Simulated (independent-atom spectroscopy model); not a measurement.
**Characterising HfRh3 on paper**

Aim: from the formula and density of HfRh3, work out its fluorescence spectrum, its core-loss edges, its attenuation of X-rays and its X-ray refractive index.

Program: independent-atom spectroscopy model, version 2. Model: independent atoms, textbook formulas over atomic cross sections; no chemical shifts or fine structure; level and line energies, yields and scattering factors come from tables. All values are calculated, but those marked as tabulated.

**1. Composition and density**

- formula: HfRh3
- density: 13.524 g/cm³ (from a deposited cell)
- molar mass: 487.21 g/mol
- atoms per volume: 66.9 per nm³

| element | atoms (%) | mass (%) |
| --- | --- | --- |
| Hf | 25.0 | 36.6 |
| Rh | 75.0 | 63.4 |

**2. Fluorescence lines**

Model: primary fluorescence of a thick sample under monochromatic X-rays (Sherman equation, cascade cross sections of xraylib); no secondary enhancement or detector response; lines over 1 keV and 0.3 percent, close pairs merged; depth is the 1/e depth of the way in and out.

The inputs of this calculation:

```json
{
  "elements": ["Hf", "Rh"],
  "counts": [1, 3],
  "density": 13.524,
  "photon_energy": 8.048,
  "incidence_angle": 90,
  "take_off_angle": 30
}
```

Units: density in g/cm³, photon_energy in keV, incidence_angle in degrees, take_off_angle in degrees.

Values from the result record (blanks as "-"):

```text
{
  "status": "converged",
  "line_element": ["Hf", "Hf", "Rh", "Rh", "Rh", "Rh", "Rh", "Rh", "Rh", "Rh", "Rh"],
  "line_name": ["Ma1+2", "Mb", "Ll", "Ln", "La1+2", "Lb1", "Lb3+4", "Lb6", "Lb2+15", "Lg1", "Lg2+3"],
  "line_energy [keV]": [1.6446, 1.6993, 2.3767, 2.519, 2.6963, 2.8344, 2.9065, 2.9228, 3.0013, 3.1436, 3.364],
  "line_intensity [% of strongest]": [13.298, 3.4403, 2.903, 1.0682, 100.0, 44.546, 14.392, 0.81964, 8.4519, 2.3039, 1.7167],
  "line_depth [um]": [0.20885, 0.17114, 0.22337, 0.25426, 0.28769, 0.32113, 0.33924, 0.34341, 0.36377, 0.24384, 0.23516]
}
```

Spectrum (XRF); heights are relative areas.

```
 Hf Mα1+2 1.645      13.3 ####
    Hf Mβ 1.699      3.44 #
    Rh Lℓ 2.377      2.90 #
    Rh Lη 2.519      1.07 
 Rh Lα1+2 2.696       100 ################################
   Rh Lβ1 2.834      44.5 ##############
 Rh Lβ3+4 2.906      14.4 #####
   Rh Lβ6 2.923     0.820 
Rh Lβ2+15 3.001      8.45 ###
   Rh Lγ1 3.144      2.30 #
 Rh Lγ2+3 3.364      1.72 #
```
(% of the strongest)

**3. EELS edges**

Model: core-loss signal of a thin specimen = atoms x partial cross section (first Born, Dirac-Hartree-Slater continuum), each subshell from its own tabulated edge; single scattering, no white lines; K, p, d and f edges from 35 to 3200 eV, the lower partner alone where a pair is split widely.

The inputs of this calculation:

```json
{
  "elements": ["Hf", "Rh"],
  "counts": [1, 3],
  "density": 13.524,
  "beam_energy": 300,
  "collection_angle": 50,
  "window": 200
}
```

Units: density in g/cm³, beam_energy in keV, collection_angle in mrad, window in eV.

Values from the result record (blanks as "-"):

```text
{
  "status": "converged",
  "edge_element": ["Hf", "Rh", "Hf", "Rh", "Hf", "Rh", "Hf", "Hf", "Rh"],
  "edge_name": ["O2", "N23", "N45", "M45", "N23", "M23", "M45", "M3", "L3"],
  "edge_energy [eV]": [38.0, 47.3, 211.5, 307.2, 380.7, 496.5, 1662.0, 2107.0, 3004.0],
  "edge_cross_section [b]": [64783.0, 87625.0, 13247.0, 35454.0, 3785.7, 5062.3, 1905.3, 258.4, 169.95],
  "edge_signal [% of strongest]": [24.644, 100.0, 5.0391, 40.461, 1.4401, 5.7773, 0.72479, 0.098297, 0.19395]
}
```

Spectrum (EELS); heights are relative areas.

```
 Hf O2 38.00      24.6 ##########################
Rh N23 47.30       100 ################################
Hf N45 211.5      5.04 ###################
Rh M45 307.2      40.5 ############################
Hf N23 380.7      1.44 ##############
Rh M23 496.5      5.78 ####################
 Hf M45 1662     0.725 ###########
  Hf M3 2107    0.0983 ###
  Rh L3 3004     0.194 ######
```
(bars on a logarithmic scale, % of the strongest)

**4. Attenuation of hard X-rays**

Model: mass attenuation by the mixture rule over the Elam, Ravel and Sieber tables (photoabsorption, coherent and incoherent scattering); narrow-beam half-value layer.

The inputs of this calculation:

```json
{
  "elements": ["Hf", "Rh"],
  "counts": [1, 3],
  "density": 13.524,
  "photon_energy": [2.13, 10, 15, 59.54, 80, 100, 126.0, 150, 200, 279.0]
}
```

Units: density in g/cm³, photon_energy in keV.

Values from the result record (blanks as "-"):

```text
{
  "status": "converged",
  "mass_attenuation [cm^2/g]": [1963.2, 151.01, 69.53, 4.6086, 4.1916, 2.3537, 1.3083, 0.85272, 0.44261, 0.23246],
  "half_value_layer [mm]": [0.00026107, 0.003394, 0.0073713, 0.11121, 0.12228, 0.21775, 0.39175, 0.60106, 1.158, 2.2048],
  "photo_share [%]": [99.601, 97.895, 96.985, 91.405, 93.161, 90.236, 85.694, 80.905, 70.003, 53.49],
  "coherent_share [%]": [0.39797, 2.0661, 2.9068, 6.1494, 4.1377, 5.0207, 6.0113, 6.7468, 7.6952, 7.8859],
  "incoherent_share [%]": [0.00072461, 0.03933, 0.10816, 2.4452, 2.7012, 4.7437, 8.2947, 12.349, 22.302, 38.624]
}
```

With the share that passes 1 mm:

| energy (keV) | μ/ρ (cm²/g) | μ (1/cm) | half-value layer (mm) | through 1 mm |
| --- | --- | --- | --- | --- |
| 2.130 | 1960 | 26600 | 2.61e-04 | < 1e-13 |
| 10.00 | 151 | 2040 | 0.00339 | < 1e-13 |
| 15.00 | 69.5 | 940 | 0.00737 | < 1e-13 |
| 59.54 | 4.61 | 62.3 | 0.111 | 0.0020 |
| 80.00 | 4.19 | 56.7 | 0.122 | 0.0035 |
| 100.0 | 2.35 | 31.8 | 0.218 | 0.041 |
| 126.0 | 1.31 | 17.7 | 0.392 | 0.17 |
| 150.0 | 0.853 | 11.5 | 0.601 | 0.32 |
| 200.0 | 0.443 | 5.99 | 1.16 | 0.55 |
| 279.0 | 0.232 | 3.14 | 2.20 | 0.73 |

**5. X-ray refractive index**

Model: refractive index n = 1 - delta + i beta from Henke atomic scattering factors, independent atoms (rough under about 100 eV); 1/e length of the intensity, critical angle sqrt(2 delta) where beta is under 0.3 delta.

The inputs of this calculation:

```json
{
  "elements": ["Hf", "Rh"],
  "counts": [1, 3],
  "density": 13.524,
  "photon_energy": [91.84, 277.0, 392.4, 410.0, 5414.7, 6930.3, 12398.4, 22162.9, 23800.0]
}
```

Units: density in g/cm³, photon_energy in eV.

Values from the result record (blanks as "-"):

```text
{
  "status": "converged",
  "delta": [0.10075, 0.0076979, 0.0037825, 0.0038854, 7.9524e-05, 4.8613e-05, 1.5167e-05, 4.6735e-06, 4.0305e-06],
  "beta": [0.034378, 0.0049534, 0.0061914, 0.0059673, 1.218e-05, 4.9848e-06, 1.2238e-06, 1.4399e-07, 2.9262e-07],
  "attenuation_length [um]": [0.031249, 0.071908, 0.04061, 0.040327, 1.496, 2.856, 6.5027, 30.916, 14.167],
  "critical_angle [deg]": ["-", "-", "-", "-", 0.72258, 0.56496, 0.31556, 0.17517, 0.16267],
  "electron_density [1/A^3]": 3.4601
}
```

As a table, with the wavelength and the ratio β/δ:

| energy (eV) | λ (nm) | δ | β | β/δ | 1/e length (μm) |
| --- | --- | --- | --- | --- | --- |
| 91.840 | 13.50 | 0.101 | 0.0344 | 0.34 | 0.0312 |
| 277.00 | 4.476 | 0.00770 | 0.00495 | 0.64 | 0.0719 |
| 392.40 | 3.160 | 0.00378 | 0.00619 | 1.6 | 0.0406 |
| 410.00 | 3.024 | 0.00389 | 0.00597 | 1.5 | 0.0403 |
| 5414.7 | 0.2290 | 7.95e-05 | 1.22e-05 | 0.15 | 1.50 |
| 6930.3 | 0.1789 | 4.86e-05 | 4.98e-06 | 0.10 | 2.86 |
| 12398 | 0.1000 | 1.52e-05 | 1.22e-06 | 0.081 | 6.50 |
| 22163 | 0.05594 | 4.67e-06 | 1.44e-07 | 0.031 | 30.9 |
| 23800 | 0.05209 | 4.03e-06 | 2.93e-07 | 0.073 | 14.2 |

**6. Outcome**

| quantity | value |
| --- | --- |
| strongest fluorescence line | Rh Lα1+2, 2.696 keV |
| depth of that line | 0.288 μm |
| strongest loss edge | Rh N23, 47.30 eV |
| half-value layer at 2.130 and 279.0 keV | 2.61e-04 and 2.20 mm |
| δ, β at 23800 eV | 4.03e-06, 2.93e-07 |
| 1/e length at 23800 eV | 14.2 μm |
| critical angle there | 0.163° |

What this shows: The strongest feature of the fluorescence is Rh Lα1+2 at 2.696 keV. With 75 % of the atoms, Rh carries 91 % of the listed signal. The strongest feature of the loss spectrum is Rh N23 at 47.30 eV. With 75 % of the atoms, Rh carries 82 % of the listed signal. Hf O2 and Rh N23 lie only 9.3 eV apart and may overlap. Up to 279.0 keV absorption outweighs Compton scattering. An edge falls between 277.0 and 392.4 eV, where β grows with energy instead of falling. Bonding is absent from the model, so shifts and fine structure near edges are missing.
